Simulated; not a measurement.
# In₂O₃ with one F guest: a line through an energy map

How does the energy of In₂O₃ with one F guest (11 atoms in the cell, cell charge −1) vary with place of F11 along a1, at place of F11 along a2 = 0.667?

Computed with an electronic-structure code (DFT LDA, scalar-relativistic, plane waves, PAW, unless a step's input says otherwise).

1 further run of the same task is left out (set aside as unsound or not needed).

**1. The starting structure**

It takes space group R-3c (No. 167, trigonal). The conventional cell has a = 5.461 Å, b = 5.461 Å, c = 14.369 Å, α = 90.00°, β = 90.00°, γ = 120.00°. In (site symmetry 3) is surrounded by 6 O at 2.11 to 2.24 Å. Around O (site symmetry 2) lie 4 In at 2.11 to 2.24 Å.

Structure file:

```cif
data_structure
_symmetry_space_group_name_H-M 'R-3c:H'
_symmetry_Int_Tables_number 167
_cell_length_a 5.4610
_cell_length_b 5.4610
_cell_length_c 14.3693
_cell_angle_alpha 90.000
_cell_angle_beta 90.000
_cell_angle_gamma 120.000
_cell_volume 371.12
loop_
_atom_site_label
_atom_site_type_symbol
_atom_site_symmetry_multiplicity
_atom_site_Wyckoff_symbol
_atom_site_fract_x
_atom_site_fract_y
_atom_site_fract_z
_atom_site_occupancy
In1 In 12 c 0.66667 0.33333 0.19101 1
O1 O 18 e 0.62887 0.66667 0.41667 1
```

It is the result of an earlier relaxation at this level (volume 12.37 Å³/atom; gap on the mesh: 1.29 eV).

**2. Plan of the line**

Atoms count from 1 in the order of the input.

A guest moved over a lattice plane through the rigid host; the plane is (1 0 1) of the conventional cell, half-way across the widest gap between atomic layers, origin above In3.

- place of F11 along a1: 6 values from 0.000 to 0.833, periodic
- place of F11 along a2: 6 values from 0.000 to 0.833, periodic

Nothing else is relaxed (host rigid, guest held in the plane). Points are written as (first, second).

The two vectors of the plane (Å): (2.730, -4.729, 0.000); (2.730, -1.576, -4.790).

**3. Grid point (0/6, 4/6) of the map's two axes**

input.yaml reads:

```yaml
crystal:
  lattice:
    - [2.7304973793, 1.576453397, 4.7897588655]
    - [-2.7304973793, 1.576453397, 4.7897588655]
    - [0.0, -3.1529067939, 4.7897588655]
  atoms:
    - { symbol: In, position: [0.357681443, 0.357681443, 0.357681443] }
    - { symbol: In, position: [0.142318557, 0.142318557, 0.142318557] }
    - { symbol: In, position: [0.642318557, 0.642318557, 0.642318557] }
    - { symbol: In, position: [0.857681443, 0.857681443, 0.857681443] }
    - { symbol: O, position: [0.545537671, 0.954462329, 0.25] }
    - { symbol: O, position: [0.25, 0.545537671, 0.954462329] }
    - { symbol: O, position: [0.954462329, 0.25, 0.545537671] }
    - { symbol: O, position: [0.454462329, 0.045537671, 0.75] }
    - { symbol: O, position: [0.75, 0.454462329, 0.045537671] }
    - { symbol: O, position: [0.045537671, 0.75, 0.454462329] }
    - { symbol: F, position: [0.6961885409, -0.0433853162, 0.6232813505] }
total_charge: -1
basis:
  ecutwfc: 420
kpoints:
  mp_grid: { grid: [6, 6, 6] }
hamiltonian:
  xc: lda
  pseudopotentials: { kind: paw, paw: { folder: soft_1 } }
scf:
  occupations: { method: gaussian, width: 0.05 }
output:
  forces: true
  stress: true
  eigenvalues: true
  write_density: true
  write_potential: true
  elf: true
  volumetric_format: npy
```

Command:

```bash
$ dft run input.yaml --threads 4 --pin off --max-ram 8192MiB --backend cpu --events-out ev --progress --plain --runs-dir out
```

The log of the run:

```text
Warning: <dir> the record states the generating functional pbe (its physics header spells it `PBE`), which answers neither for hamiltonian.xc's functional nor for the lda family's — results may be inconsistent (PPs are generated against a specific XC)
Warning: <dir> the record states the generating functional pbe (its physics header spells it `PBE`), which answers neither for hamiltonian.xc's functional nor for the lda family's — results may be inconsistent (PPs are generated against a specific XC)
Warning: <dir> the record states the generating functional pbe (its physics header spells it `PBE`), which answers neither for hamiltonian.xc's functional nor for the lda family's — results may be inconsistent (PPs are generated against a specific XC)
Warning: RAYON_NUM_THREADS=4 ignored (pool sized by the plan → 4); use --threads N
Engine: dft, aarch64-unknown-linux-gnu
Pseudopotentials: kind: paw
Pseudopotential: In, paw, valence charge 13, recommended cutoff 420 eV (normal), <dir>
Pseudopotential: O, paw, valence charge 6, recommended cutoff 420 eV (normal), <dir>
Pseudopotential: F, paw, valence charge 7, recommended cutoff 420 eV (normal), <dir>
Functional definition: SPW92
  exchange = slater_x
  correlation = pw_c
Crystal: 11 atoms, lattice volume = 123.705 Å³
Basis set: ecut = 420 eV, 2417 PW (Γ)
Bands: 59, of which v1, the nominal top of the filled ones, is band 48 counted from 1 (47 counted from 0)
Symmetry: 1 space group operations
Space group: P1 (ITA 1), of the structure as read, at distance tolerance 5.0e-5 Å
k-points: 112 of 216 (time reversal used)
Non-local potential: In, projectors of the file, l = 0: 2, l = 1: 2, l = 2: 2, l = 3: 1
Non-local potential: O, projectors of the file, l = 0: 2, l = 1: 2, l = 2: 1
Non-local potential: F, projectors of the file, l = 0: 2, l = 1: 2, l = 2: 1
PAW form: soft (Blöchl's): semilocal exchange-correlation on the pseudo side does not see the compensation charge
PAW frozen core: In, regenerated for the run's functional, and the local potential with it (the file was generated under x = pbe(κ = 0.804, μ = 0.2195149727645171), c = pbe(β = 0.06672455060314922))
PAW frozen core: O, regenerated for the run's functional, and the local potential with it (the file was generated under x = pbe(κ = 0.804, μ = 0.2195149727645171), c = pbe(β = 0.06672455060314922))
PAW frozen core: F, regenerated for the run's functional, and the local potential with it (the file was generated under x = pbe(κ = 0.804, μ = 0.2195149727645171), c = pbe(β = 0.06672455060314922))
PAW one-centre angular grid: In, 590 points (default); XC on 64 Gauss nodes
PAW one-centre angular grid: O, 110 points (default); XC on 64 Gauss nodes
PAW one-centre angular grid: F, 110 points (default); XC on 64 Gauss nodes
Initial density: superposition of atomic densities (chi_scale 0.1, normalization cell, long waves kept (reshape's long-wave potential 0.10 eV rms))
Initial wavefunctions: pseudopotential atomic-orbital guess
Functional: x = slater, c = lda
SCF iter   1: F=—  HF=-25938.022866 eV  |F-HF|=—  |Δ(HF+E_count)|=         —  Δρ=1.74e-1  dr2=5.78e1  ethr=3.10e-3  ⟨swp⟩=6.5  Hψ=27139  notcnv=0  defer=40
preconditioner: auto → Kerker (q_TF=auto, 2.615 Å⁻¹)  [metal: Δε(μ)=0.013 eV  Ē_g=17.240 eV  σ=0.050 eV  W_gap=0.14  n_scr=32 (ndim 8)  ℏωp=32.7 eV  f_vac=0.000  D(μ)=1.78/eV (n_scr^D=14)]
SCF iter   2: F=—  HF=-25930.865022 eV  |F-HF|=—  |Δ(HF+E_count)|=    7.16e0  Δρ=9.25e-2  dr2=2.24e1  ethr=3.10e-3  ⟨swp⟩=3.3  Hψ=15190  notcnv=0  defer=552
SCF iter   3: F=—  HF=-25925.587093 eV  |F-HF|=—  |Δ(HF+E_count)|=    5.28e0  Δρ=3.87e-2  dr2=4.46e0  ethr=3.10e-3  ⟨swp⟩=4.2  Hψ=15465  notcnv=0  defer=559
SCF iter   4: F=—  HF=-25924.295297 eV  |F-HF|=—  |Δ(HF+E_count)|=    1.29e0  Δρ=1.62e-2  dr2=6.08e-1  ethr=3.10e-3  ⟨swp⟩=4.4  Hψ=14213  notcnv=0  defer=570
SCF iter   5: F=—  HF=-25924.072046 eV  |F-HF|=—  |Δ(HF+E_count)|=   2.23e-1  Δρ=6.41e-3  dr2=2.99e-2  ethr=6.34e-4  ⟨swp⟩=5.2  Hψ=12832  notcnv=0  defer=576
SCF iter   6: F=—  HF=-25924.065839 eV  |F-HF|=—  |Δ(HF+E_count)|=   6.21e-3  Δρ=1.68e-3  dr2=4.71e-3  ethr=3.11e-5  ⟨swp⟩=2.6  Hψ=12238  notcnv=0  defer=571
SCF iter   7: F=—  HF=-25924.064762 eV  |F-HF|=—  |Δ(HF+E_count)|=   1.08e-3  Δρ=4.50e-4  dr2=5.96e-4  ethr=4.91e-6  ⟨swp⟩=2.0  Hψ=11163  notcnv=0  defer=571
SCF iter   8: F=—  HF=-25924.064612 eV  |F-HF|=—  |Δ(HF+E_count)|=   1.51e-4  Δρ=1.40e-4  dr2=4.38e-5  ethr=6.20e-7  ⟨swp⟩=2.0  Hψ=9642  notcnv=0  defer=571
SCF iter   9: F=—  HF=-25924.064601 eV  |F-HF|=—  |Δ(HF+E_count)|=   1.14e-5  Δρ=5.59e-5  dr2=7.11e-6  ethr=4.56e-8  ⟨swp⟩=2.0  Hψ=10835  notcnv=0  defer=571
SCF iter  10: F=—  HF=-25924.064598 eV  |F-HF|=—  |Δ(HF+E_count)|=   2.03e-6  Δρ=1.85e-5  dr2=8.62e-7  ethr=7.40e-9  ⟨swp⟩=2.1  Hψ=10053  notcnv=0  defer=571
SCF iter  11: F=-25924.064598 eV  HF=-25924.064598 eV  |F-HF|=5.71e-8  |Δ(HF+E_count)|=   2.42e-7  Δρ=6.27e-6  dr2=8.85e-8  ethr=1.04e-10  ⟨swp⟩=20.0  Hψ=67165  notcnv=0
SCF 1 converged in 11 iterations: F = -25924.064598 eV  dr2 = 8.85e-8
SCF converged after 11 iterations
Free energy (F): -25924.064598 eV
Harris-Foulkes:  -25924.064598 eV  (|F-HF|=5.71e-8)
Internal energy: -25924.062197 eV  (E = F + TS)
E sigma→0 (E₀):  -25924.063398 eV
Entropy (-TS):   -0.002401 eV (-0.218 meV/atom)
Fermi energy:    14.725111 eV
--- Per-component energies (eV) ---
  E_band       = 69.284573
  E_kinetic    = 2152.471639
  E_local      = -6431.127070  (includes V_loc(G=0)·N_el)
  E_nonlocal   = 1762.644540
  E_hartree    = 2544.600774
  E_xc         = -1084.140266
  E_vxc        = -1027.175897  (∫ρ·V_xc dr)
  E_paw        = -17398.466858  (= ΣΔE_a)
  E_vpaw       = -1476.732468  (= ΣTr[D̂ρ^β])
  E_aug_tail   = 0.005509  (compensation charges beyond the density's cutoff)
  E_ewald      = -7471.883385
  E_core_change = 1.832919  (= ΣΔE_core)
  E_smearing   = -0.002401  (= −TS)
  E_closure    = 0.000000  (closes the sum)
  E_deformation_potential = -18.964011  (in the stress; not in F)
  Σ components = -25924.064598   (vs F -25924.064598, Δ=0.00e0)
--- Forces (eV/Å), atoms counted from 1 ---
  atom   1  In    -2.48956562     1.60080211    -0.90230818
  atom   2  In    -0.66572188    -0.94110656     0.64193585
  atom   3  In     3.62960039    -1.93741852    -6.54338588
  atom   4  In     7.37317890    -5.20352836    13.13081924
  atom   5  O     -0.14353938     0.00786967     0.15046273
  atom   6  O     -0.02580556     0.15083022     0.01442072
  atom   7  O      0.08358992    -0.05743082    -0.06600365
  atom   8  O    -24.06799904   -15.63473772    -3.51620212
  atom   9  O     -0.63142243     0.46555163    -0.08452342
  atom  10  O      7.61850836     3.51599049    -0.59803315
  atom  11  F      9.31912526    18.03322792    -2.22713875
  max |Σ_I F_I| component: 5.11e-5 eV/Å
--- Stress (GPa, compression-positive) ---
       72.924857      20.590829      10.667684
       20.590828      41.235460      -5.487646
       10.667686      -5.487650      48.266661
  P = ⅓ Tr σ = 54.1423 GPa (541.423 kbar)
--- Band table (eV; the first three rows and the last of 112) ---
  k-point 0: bands = ["-25.0633", "-10.4495", "-7.3184", "-6.5414", "-6.5124", "-6.3944", "-6.0037", "-4.9477", "-4.2101", "-3.1296", "-2.5501", "-2.4849", "-2.4405", "-2.4038", "-2.3186", "-2.1485", "-2.1376", "-2.0570", "-1.9936", "-1.9103", "-1.8403", "-1.8253", "-1.7302", "-1.7096", "-1.5762", "-1.2357", "-0.8404", "-0.3033", "-0.1039", "0.5821", "4.7931", "5.1618", "5.6484", "6.0603", "6.8361", "7.2120", "7.3719", "7.7782", "8.3521", "8.5685", "9.2186", "9.4102", "9.5316", "9.7460", "9.8541", "9.8926", "10.0071", "11.4937", "15.1220", "15.5891", "16.6922", "18.0622", "18.6859", "19.0145", "19.2219", "19.4391", "19.6099", "19.7960", "20.3056"]
  k-point 1: bands = ["-25.0631", "-10.4538", "-7.2609", "-6.5598", "-6.5112", "-6.4099", "-6.0327", "-4.9653", "-4.2138", "-3.0721", "-2.5357", "-2.4815", "-2.4456", "-2.3905", "-2.3200", "-2.1869", "-2.1421", "-2.0739", "-1.9760", "-1.8908", "-1.8450", "-1.8193", "-1.7333", "-1.6769", "-1.6083", "-1.2829", "-0.8543", "-0.2472", "-0.0912", "0.4908", "4.7687", "4.9993", "5.6780", "6.3738", "6.8746", "7.2130", "7.4634", "7.9249", "8.2155", "8.7445", "8.9649", "9.2767", "9.3958", "9.5936", "9.6735", "9.8326", "10.1429", "12.1316", "15.1055", "15.7200", "16.4639", "18.1168", "18.2031", "18.6687", "19.1736", "19.5436", "19.7902", "20.0518", "20.3556"]
  k-point 2: bands = ["-25.0626", "-10.4622", "-7.1161", "-6.6237", "-6.5225", "-6.4391", "-6.0772", "-5.0008", "-4.2199", "-2.9566", "-2.5466", "-2.4714", "-2.4258", "-2.3788", "-2.3350", "-2.2186", "-2.1384", "-2.1068", "-1.9847", "-1.9188", "-1.8284", "-1.8002", "-1.7383", "-1.6380", "-1.5217", "-1.3991", "-0.9399", "-0.2231", "0.0299", "0.3164", "4.6787", "4.8955", "5.8201", "6.5884", "6.9415", "7.2925", "7.6636", "7.8671", "8.4444", "8.5861", "8.7970", "9.1537", "9.2451", "9.4234", "9.5977", "9.7492", "10.1220", "13.2771", "15.1115", "15.6734", "16.0324", "17.4783", "18.2389", "18.4972", "19.2837", "19.4221", "19.6452", "20.2397", "20.6867"]
  k-point 111: bands = ["-25.0625", "-10.4468", "-7.0309", "-6.7132", "-6.5378", "-6.4718", "-6.0838", "-5.0412", "-4.2202", "-3.0542", "-2.5751", "-2.5221", "-2.4429", "-2.3173", "-2.2794", "-2.2010", "-2.1446", "-2.0531", "-2.0388", "-1.9850", "-1.7925", "-1.7603", "-1.7491", "-1.5500", "-1.5373", "-1.3143", "-1.0729", "-0.3350", "0.2163", "0.4887", "4.6921", "5.7406", "6.2692", "6.5721", "6.8050", "6.9070", "7.3741", "7.6812", "7.9979", "8.2286", "8.4092", "8.9600", "9.2803", "9.6277", "9.7434", "9.7971", "9.8934", "13.9934", "14.6284", "15.8371", "16.5280", "17.7181", "18.1077", "18.7954", "19.0872", "19.1639", "19.6124", "20.5684", "20.9269"]
```

Run time: 38 s. Hardware: 4 threads of Arm Neoverse V2, shared host; peak memory 0.8 GiB.

Density in a lattice plane of the grid's cell (edges 5.73 and 5.73 Å, at 0.954 of the third edge), which holds O and F.

Values in e/Å³, 12 rows by 12 columns:
```
 0.10  0.05  0.05  0.13  0.49  0.95  0.53  0.27  0.90  2.99  2.30  0.49
 0.29  0.08  0.05  0.10  0.59  2.80  2.61  0.66  0.67  3.71  5.75  2.31
 0.57  0.15  0.06  0.06  0.27  1.70  3.72  2.58  1.90  1.38  3.67  2.99
 0.46  0.19  0.08  0.06  0.10  0.36  1.12  3.19 10.04  4.82  0.84  0.89
 0.23  0.16  0.09  0.06  0.08  0.15  0.24  0.75  7.46  8.96  1.28  0.29
 0.23  0.14  0.09  0.08  0.12  0.20  0.21  0.21  0.77  2.14  0.95  0.35
 0.48  0.29  0.15  0.11  0.25  0.63  0.67  0.31  0.15  0.20  0.28  0.43
 0.54  0.55  0.41  0.23  0.33  1.61  3.98  1.86  0.33  0.09  0.11  0.28
 0.27  0.54  0.92  0.60  0.32  1.10  6.15  6.78  1.32  0.17  0.06  0.11
 0.10  0.27  0.68  0.88  0.39  0.35  1.59  4.14  1.98  0.34  0.07  0.05
 0.05  0.10  0.23  0.40  0.34  0.20  0.28  0.72  0.83  0.37  0.12  0.05
 0.05  0.05  0.08  0.17  0.27  0.24  0.16  0.25  0.52  0.62  0.30  0.11
```
Columns run along the first of these edges and rows up along the second, over one cell in 12 and 12 even steps from the bottom left corner. Atoms in the plane (fractional): O at (0.55, 0.25), F at (0.70, 0.62).

ELF in the same plane.

Ten even steps from '0' (0.03) to '9' (0.88):
```
100000124565210122112221
110000147999730121101221
110000148999861011000112
111000037999763111100012
111000014899765553110011
111000001477656678621112
111100000123335657872111
111100000001113777885101
000000000000001589886100
110000001121100158874111
321000012454321002331023
432100014688764200000134
432111114898888630000134
322111113798668863000123
221112211488645886200012
111122221258866898410001
111122222125788898520000
011122221112467876421000
001111111110123332211100
000000011111001111111111
```
Columns run along the first of these edges and rows up along the second, over one cell in 24 and 20 even steps from the bottom left corner. Atoms in the plane (fractional): O at (0.55, 0.25), F at (0.70, 0.62).

Both are smooth fields of the valence electrons: close to the nuclei they are not physical.

The highest ELF values outside the cores: 0.89 beside O, off the lines to its neighbours, 0.6 Å from O; 0.87 beside F, off the lines to its neighbours, 0.5 Å from F; 0.84 in the shell around F, 0.5 Å from F.

(Continued in part 2 of 2.)
